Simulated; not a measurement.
**Ba2NCl: single points about a listed cell**

How do energy, forces, pressure and gap of Ba2NCl change under random distortions, further strains and shifts, distortions that keep the symmetry? Each case is one self-consistent run.

Method: DFT PBE, scalar-relativistic, plane waves, PAW.

### Step 1. The starting structure

Symmetry: R-3m, No. 166, trigonal system. The conventional cell has a = 4.132 Å, b = 4.132 Å, c = 22.944 Å, α = 90.00°, β = 90.00°, γ = 120.00°. Ba (site symmetry 3m) has 3 N at 2.81 Å and 3 Cl at 3.34 Å as nearest neighbours. N (site symmetry -3m) is surrounded by 6 Ba at 2.81 Å. Cl (site symmetry -3m) is surrounded by 6 Ba at 3.34 Å.

Coordinates:

```xyz
4
Lattice="2.0661 1.1929 7.6479 -2.0661 1.1929 7.6479 0.0000 -2.3858 7.6479" Properties=species:S:1:pos:R:3 pbc="T T T"
Ba    0.0000    0.0000    5.3105
Ba    0.0000    0.0000   17.6333
N     0.0000    0.0000   11.4719
Cl    0.0000    0.0000    0.0000
```

The structure comes from the Materials Project (structure only).

### Step 2. A distortion that keeps the symmetry

The change: strain xx, yy, zz, yz, xz, xy = -0.6, -0.6, -3.6, +0.0, +0.0, +0.0 %; atoms moved by 0.10 Å root mean square, at most 0.14 Å.

input.yaml reads:

```yaml
crystal:
  lattice:
    - [2.0528050505, 1.1851875485, 7.3691740131]
    - [-2.0528050505, 1.1851875485, 7.3691740131]
    - [0.0, -2.370375097, 7.3691740131]
  atoms:
    - { symbol: Ba, position: [0.2252920108, 0.2252920108, 0.2252920108] }
    - { symbol: Ba, position: [0.7747079892, 0.7747079892, 0.7747079892] }
    - { symbol: "N", position: [0.5, 0.5, 0.5] }
    - { symbol: Cl, position: [0.0, 0.0, 0.0] }
basis:
  ecutwfc: 420
kpoints:
  mp_grid: { grid: [9, 9, 9] }
hamiltonian:
  xc: pbe
scf:
  occupations: { method: gaussian, width: 0.02 }
output:
  forces: true
  stress: true
  eigenvalues: true
```

Command:

```
$ dft run input.yaml --threads 1 --pin off --max-ram 1331MiB --backend cpu --events-out ev --progress --plain --runs-dir out
```

The log of the run (excerpt; [...] marks lines left out):

```text
Warning: RAYON_NUM_THREADS=1 ignored (pool sized by the plan → 1); use --threads N
[...]
Pseudopotentials: kind: paw
Pseudopotential: Ba, paw, valence charge 10, recommended cutoff 420 eV (normal), Ba.paw
Pseudopotential: N, paw, valence charge 5, recommended cutoff 420 eV (normal), N.paw
Pseudopotential: Cl, paw, valence charge 7, recommended cutoff 420 eV (normal), Cl.paw
Functional definition: PBE
[...]
Crystal: 4 atoms, lattice volume = 107.573 Å³
Basis set: ecut = 420 eV, 2065 PW (Γ), FFT grids on a1−a3, a2−a3, a3, exchange–correlation on 60×60×108 points (8 copies of the dense FFT grid, shifted against one another)
Bands: 20, of which v1, the nominal top of the filled ones, is band 16 counted from 1 (15 counted from 0)
Symmetry: 12 space group operations
Space group: R-3m (ITA 166), of the structure as read, at distance tolerance 4.8e-5 Å
k-points: 85 of 729
[...]
SCF iter   1: F=—  HF=-13367.673275 eV  |F-HF|=—  |Δ(HF+E_count)|=         —  Δρ=1.39e-3  dr2=2.52e-3  ethr=1.77e-3  ⟨swp⟩=8.6  Hψ=10612  notcnv=0
[...]
SCF iter   7: F=-13367.672620 eV  HF=-13367.672620 eV  |F-HF|=1.36e-8  |Δ(HF+E_count)|=   1.34e-7  Δρ=4.21e-6  dr2=2.44e-8  ethr=3.13e-10  ⟨swp⟩=6.5  Hψ=8307  notcnv=0
[...]
SCF converged after 7 iterations
Free energy (F): -13367.672620 eV
[...]
E sigma→0 (E₀):  -13367.672620 eV
Fermi energy:    8.916103 eV
[...]
--- Forces (eV/Å), atoms counted from 1 ---
  atom   1  Ba     0.00000000    -0.00000000     1.48224471
  atom   2  Ba     0.00000000     0.00000000    -1.48224471
  atom   3  N      0.00000000     0.00000000    -0.00000000
  atom   4  Cl    -0.00000000     0.00000000     0.00000000
[...]
--- Stress (GPa, compression-positive) ---
        3.244061       0.000000       0.000000
        0.000000       3.244061      -0.000000
        0.000000      -0.000000       4.936382
  P = ⅓ Tr σ = 3.8082 GPa (38.082 kbar)
--- Band table (eV; the first three rows and the last of 85) ---
  k-point 0: bands = ["-18.8266", "-18.4792", "-7.5948", "-5.1969", "-3.7117", "-3.7117", "-3.4698", "-3.4245", "-3.4245", "-1.7875", "4.0046", "4.7552", "4.7552", "6.7699", "7.0777", "7.0777", "10.3146", "11.3223", "11.3223", "11.5352"]
[...]
```

It took 24 s on 1 thread of an x86-64 CPU, shared host; peak memory 0.48 GiB.

### Step 3. A random distortion, cell strained

The change: strain xx, yy, zz, yz, xz, xy = -2.4, -3.1, -2.6, -0.1, +1.0, -0.9 %; atoms moved by 0.15 Å root mean square, at most 0.24 Å.

input.yaml reads:

```yaml
crystal:
  lattice:
    - [2.0826478959, 1.1259632736, 7.4664325002]
    - [-1.9511847933, 1.1631949651, 7.4251098683]
    - [0.0979751419, -2.322197346, 7.4509244329]
  atoms:
    - { symbol: Ba, position: [0.2461043516, 0.1695893803, 0.2826447313] }
    - { symbol: Ba, position: [0.7471924872, 0.7895712012, 0.7647226379] }
    - { symbol: "N", position: [0.4960682326, 0.5366706802, 0.4685189419] }
    - { symbol: Cl, position: [0.0106335314, 0.0041673411, -0.0158835168] }
basis:
  ecutwfc: 420
kpoints:
  mp_grid: { grid: [9, 9, 9] }
hamiltonian:
  xc: pbe
scf:
  occupations: { method: gaussian, width: 0.02 }
output:
  forces: true
  stress: true
  eigenvalues: true
```

Command:

```
$ dft run input.yaml --threads 1 --pin off --max-ram 1331MiB --backend cpu --events-out ev --progress --plain --runs-dir out
```

The log of the run (excerpt; [...] marks lines left out):

```text
Warning: RAYON_NUM_THREADS=1 ignored (pool sized by the plan → 1); use --threads N
[...]
[... 5 set-up lines as earlier in the session ...]
[...]
Crystal: 4 atoms, lattice volume = 104.129 Å³
Basis set: ecut = 420 eV, 2029 PW (Γ), FFT grids on a1−a3, −a1+a2, a2, exchange–correlation on 54×54×108 points (8 copies of the dense FFT grid, shifted against one another)
Bands: 20, of which v1, the nominal top of the filled ones, is band 16 counted from 1 (15 counted from 0)
Symmetry: 1 space group operations
Space group: P1 (ITA 1), of the structure as read, at distance tolerance 4.7e-5 Å
k-points: 365 of 729 (time reversal used)
[...]
SCF iter   7: F=-13367.710685 eV  HF=-13367.710685 eV  |F-HF|=3.24e-8  |Δ(HF+E_count)|=   2.17e-7  Δρ=5.91e-6  dr2=7.05e-8  ethr=3.13e-10  ⟨swp⟩=6.2  Hψ=35125  notcnv=0
[...]
SCF converged after 7 iterations
Free energy (F): -13367.710685 eV
[...]
E sigma→0 (E₀):  -13367.710685 eV
Fermi energy:    9.299401 eV
[...]
--- Forces (eV/Å), atoms counted from 1 ---
  atom   1  Ba    -0.63565989     0.42502714     0.15040308
  atom   2  Ba     0.25112517    -0.06663512     0.19176161
  atom   3  N      0.45315966    -0.20649438    -0.45468538
  atom   4  Cl    -0.06864063    -0.15188429     0.11247566
[...]
--- Stress (GPa, compression-positive) ---
        3.631196       0.602514      -1.783931
        0.602514       4.660016       0.242680
       -1.783932       0.242680       4.923975
  P = ⅓ Tr σ = 4.4051 GPa (44.051 kbar)
--- Band table (eV; the first three rows and the last of 365) ---
  k-point 0: bands = ["-18.2219", "-17.9762", "-7.8129", "-4.5677", "-3.1047", "-3.0635", "-3.0167", "-2.8950", "-2.8435", "-0.8998", "3.9547", "4.6259", "4.6341", "7.4875", "8.0259", "8.1233", "10.7186", "11.3446", "11.8626", "12.3143"]
[...]
```

It took 2.3 min on 1 thread of an x86-64 CPU, shared host; peak memory 0.87 GiB.

### Step 4. A change within a subgroup

What differs from the listed cell: strain xx, yy, zz, yz, xz, xy = -1.2, -2.3, -0.9, -0.1, -0.1, +1.0 %; atoms moved by 0.06 Å root mean square, at most 0.08 Å.

input.yaml reads:

```yaml
crystal:
  lattice:
    - [2.0450687182, 1.1807390698, 7.5781551943]
    - [-2.0392602273, 1.1394164378, 7.5830312649]
    - [-0.0328822036, -2.3357573082, 7.5830267081]
  atoms:
    - { symbol: Ba, position: [0.244942719, 0.2222773542, 0.2198348332] }
    - { symbol: Ba, position: [0.755057281, 0.7801651668, 0.7777226458] }
    - { symbol: "N", position: [0.5, 0.505510185, 0.494489815] }
    - { symbol: Cl, position: [0.0, -0.0079527059, 0.0079527059] }
basis:
  ecutwfc: 420
kpoints:
  mp_grid: { grid: [9, 9, 9] }
hamiltonian:
  xc: pbe
scf:
  occupations: { method: gaussian, width: 0.02 }
output:
  forces: true
  stress: true
  eigenvalues: true
```

Command:

```
$ dft run input.yaml --threads 1 --pin off --max-ram 1331MiB --backend cpu --events-out ev --progress --plain --runs-dir out
```

The log of the run:

```text
Warning: 1 symmetry operations that the atoms keep within the bar at which the run's group was sought (crystal.symmetry.tolerance 1.0e-5, or twice it) were not taken beside the 1 unitary ones that the detection took (of a slab, those that keep its plane). If the more symmetric cell is meant, write the vectors of crystal.lattice to more decimals, or, with the positions in fractional coordinates, give it by lengths and angles (which lays the cell in the standard orientation, to which the deck's other Cartesian keys then refer), with the lengths that are meant to be equal typed equal, the angles likewise, and each angle that the symmetry fixes typed at its exact value (of a frozen-density pass: in the run whose state it reads). The detection then takes those 1 too, where the atoms keep them as a group. The lattice (crystal.lattice as typed, or as saved on a frozen-density pass laid at its state's geometry) misses each of them by more than the tolerance, the farthest off changing a squared length by the fraction 1.3e-5. The run does not impose them: its cell is that one, or, where this deck is also told that its lattice was moved onto its group, that cell laid onto the operations that were taken. If the cell is strained on purpose, what lies past the tolerance is rightly left out.
Warning: RAYON_NUM_THREADS=1 ignored (pool sized by the plan → 1); use --threads N
basis.fft_grid_basis auto: the FFT boxes are laid along the combinations [[1, -1, 0], [0, 1, -1], [0, 0, 1]] of the cell's own vectors, 4.085, 4.013 and 7.935 Å long. The dense box has 30×27×54 points. Along the cell's own vectors, as sized, it would have 54×54×54, 3.60 times as many. basis.fft_grid_basis: typed keeps the cell's own vectors: state it where this run's energies or levels are differenced outside the engine with another run's, or held beside a run that keeps those vectors.
Engine: dft, x86_64-unknown-linux-gnu
[... 5 set-up lines as earlier in the session ...]
  parameter kappa = 0.804
  parameter beta = 0.06672455060314922
  exchange = pbe_x(kappa = kappa, mu = beta*pi^2/3)
  correlation = pbe_c(beta = beta)
Crystal: 4 atoms, lattice volume = 108.237 Å³
Basis set: ecut = 420 eV, 2113 PW (Γ), FFT grids on a1−a2, a2−a3, a3, exchange–correlation on 60×54×108 points (8 copies of the dense FFT grid, shifted against one another)
Bands: 20, of which v1, the nominal top of the filled ones, is band 16 counted from 1 (15 counted from 0)
[... 1 set-up line as earlier in the session ...]
Space group: P1 (ITA 1), of the structure as read, at distance tolerance 4.8e-5 Å
k-points: 365 of 729 (time reversal used)
Non-local potential: Ba, projectors of the file, l = 0: 3, l = 1: 2, l = 2: 2, l = 3: 2
Non-local potential: N, projectors of the file, l = 0: 2, l = 1: 2, l = 2: 1
Non-local potential: Cl, projectors of the file, l = 0: 2, l = 1: 2, l = 2: 2
PAW form: soft (Blöchl's): semilocal exchange-correlation on the pseudo side does not see the compensation charge
PAW one-centre angular grid: Ba, 194 points (default); XC on 64 Gauss nodes
PAW one-centre angular grid: N, 110 points (default); XC on 64 Gauss nodes
PAW one-centre angular grid: Cl, 110 points (default); XC on 64 Gauss nodes
Initial density: superposition of atomic densities (neutral atoms: chi_scale 0, normalization atom), corrected by the library's trained network
Initial wavefunctions: pseudopotential atomic-orbital guess
Functional: x = pbe(κ = 0.804, μ = 0.2195149727645171), c = pbe(β = 0.06672455060314922)
SCF iter   1: F=—  HF=-13367.875706 eV  |F-HF|=—  |Δ(HF+E_count)|=         —  Δρ=1.29e-3  dr2=2.26e-3  ethr=1.77e-3  ⟨swp⟩=7.9  Hψ=42650  notcnv=0
preconditioner: auto → Resta (q_TF=auto, 2.227 Å⁻¹)  ε∞=3.7  [insulator: Δε(μ)=1.043 eV  Ē_g=11.390 eV  σ=0.020 eV  W_gap=1.00  n_scr=22 (ndim 8)  ℏωp=18.9 eV  f_vac=0.016  D(μ)=0.00/eV (n_scr^D=0)  ε∞_Penn≈3.7]
SCF iter   2: F=—  HF=-13367.875588 eV  |F-HF|=—  |Δ(HF+E_count)|=   1.17e-4  Δρ=8.83e-4  dr2=1.35e-3  ethr=7.07e-6  ⟨swp⟩=2.1  Hψ=17027  notcnv=0
SCF iter   3: F=—  HF=-13367.875705 eV  |F-HF|=—  |Δ(HF+E_count)|=   1.17e-4  Δρ=5.66e-4  dr2=4.32e-4  ethr=4.21e-6  ⟨swp⟩=2.0  Hψ=10207  notcnv=0
SCF iter   4: F=—  HF=-13367.875831 eV  |F-HF|=—  |Δ(HF+E_count)|=   1.26e-4  Δρ=1.42e-4  dr2=3.58e-5  ethr=1.35e-6  ⟨swp⟩=2.8  Hψ=12667  notcnv=0
SCF iter   5: F=—  HF=-13367.875866 eV  |F-HF|=—  |Δ(HF+E_count)|=   3.51e-5  Δρ=8.24e-5  dr2=8.92e-6  ethr=1.12e-7  ⟨swp⟩=2.4  Hψ=11206  notcnv=0
SCF iter   6: F=—  HF=-13367.875872 eV  |F-HF|=—  |Δ(HF+E_count)|=   5.32e-6  Δρ=1.47e-5  dr2=3.91e-7  ethr=2.79e-8  ⟨swp⟩=2.0  Hψ=11708  notcnv=0
SCF iter   7: F=-13367.875872 eV  HF=-13367.875872 eV  |F-HF|=9.29e-9  |Δ(HF+E_count)|=   1.25e-7  Δρ=3.04e-6  dr2=1.69e-8  ethr=3.13e-10  ⟨swp⟩=6.5  Hψ=36191  notcnv=0
SCF 1 converged in 7 iterations: F = -13367.875872 eV  dr2 = 1.69e-8
SCF converged after 7 iterations
Free energy (F): -13367.875872 eV
Harris-Foulkes:  -13367.875872 eV  (|F-HF|=9.29e-9)
Internal energy: -13367.875872 eV  (E = F + TS)
E sigma→0 (E₀):  -13367.875872 eV
Fermi energy:    8.786102 eV
--- Per-component energies (eV) ---
  E_band       = -71.943145
  E_kinetic    = 630.793429
  E_local      = -1015.334344  (includes V_loc(G=0)·N_el)
  E_nonlocal   = 188.874371
  E_hartree    = 342.205131
  E_xc         = -506.520380
  E_vxc        = -473.835714  (∫ρ·V_xc dr)
  E_paw        = -11237.795658  (= ΣΔE_a)
  E_vpaw       = -86.853425  (= ΣTr[D̂ρ^β])
  E_aug_tail   = 0.000176  (compensation charges beyond the density's cutoff)
  E_ewald      = -1770.098596
  E_smearing   = -0.000000  (= −TS)
  E_closure    = 0.000000  (closes the sum)
  Σ components = -13367.875872   (vs F -13367.875872, Δ=0.00e0)
--- Forces (eV/Å), atoms counted from 1 ---
  atom   1  Ba    -0.09816045    -0.05031570     0.62506322
  atom   2  Ba     0.09264429     0.05987012    -0.62506433
  atom   3  N      0.02564315    -0.04441595    -0.00000209
  atom   4  Cl    -0.02012723     0.03486165    -0.00000017
  max |Σ_I F_I| component: 3.38e-6 eV/Å
--- Stress (GPa, compression-positive) ---
        2.219105      -0.278406      -0.421199
       -0.278406       2.540311      -0.243210
       -0.421199      -0.243210       2.780305
  P = ⅓ Tr σ = 2.5132 GPa (25.132 kbar)
--- Band table (eV; the first three rows and the last of 365) ---
  k-point 0: bands = ["-18.7737", "-18.5560", "-7.8121", "-5.0785", "-3.6644", "-3.5742", "-3.5703", "-3.4603", "-3.4584", "-1.6519", "3.7973", "4.5521", "4.6313", "6.8867", "7.3447", "7.4103", "10.1606", "11.1752", "11.4884", "11.6437"]
  k-point 1: bands = ["-18.7555", "-18.5493", "-7.7859", "-5.1142", "-3.8159", "-3.6857", "-3.5428", "-3.5025", "-3.4657", "-1.6086", "3.8210", "4.4725", "4.5578", "7.0076", "7.3324", "7.4247", "10.5552", "10.9330", "11.4433", "11.7545"]
  k-point 2: bands = ["-18.7076", "-18.5338", "-7.7230", "-5.2034", "-4.1792", "-3.7979", "-3.6809", "-3.5249", "-3.4816", "-1.5506", "3.8306", "4.1467", "4.4855", "7.1848", "7.5534", "7.6028", "10.2556", "11.3605", "11.8710", "12.0001"]
  k-point 364: bands = ["-18.5989", "-18.5420", "-7.6372", "-5.4478", "-4.5452", "-3.9042", "-3.7673", "-3.6921", "-3.5230", "-1.6633", "3.6429", "3.9146", "4.4498", "7.2123", "7.7403", "8.0210", "9.7490", "11.5374", "12.1884", "12.9209"]
```

Wall time 2.2 min (1 thread of an x86-64 CPU, shared host).

The SCF converged, but the job hit its time limit in the analysis after it, so its record is incomplete and it isn't used below.

(Continued in part 2 of 2.)
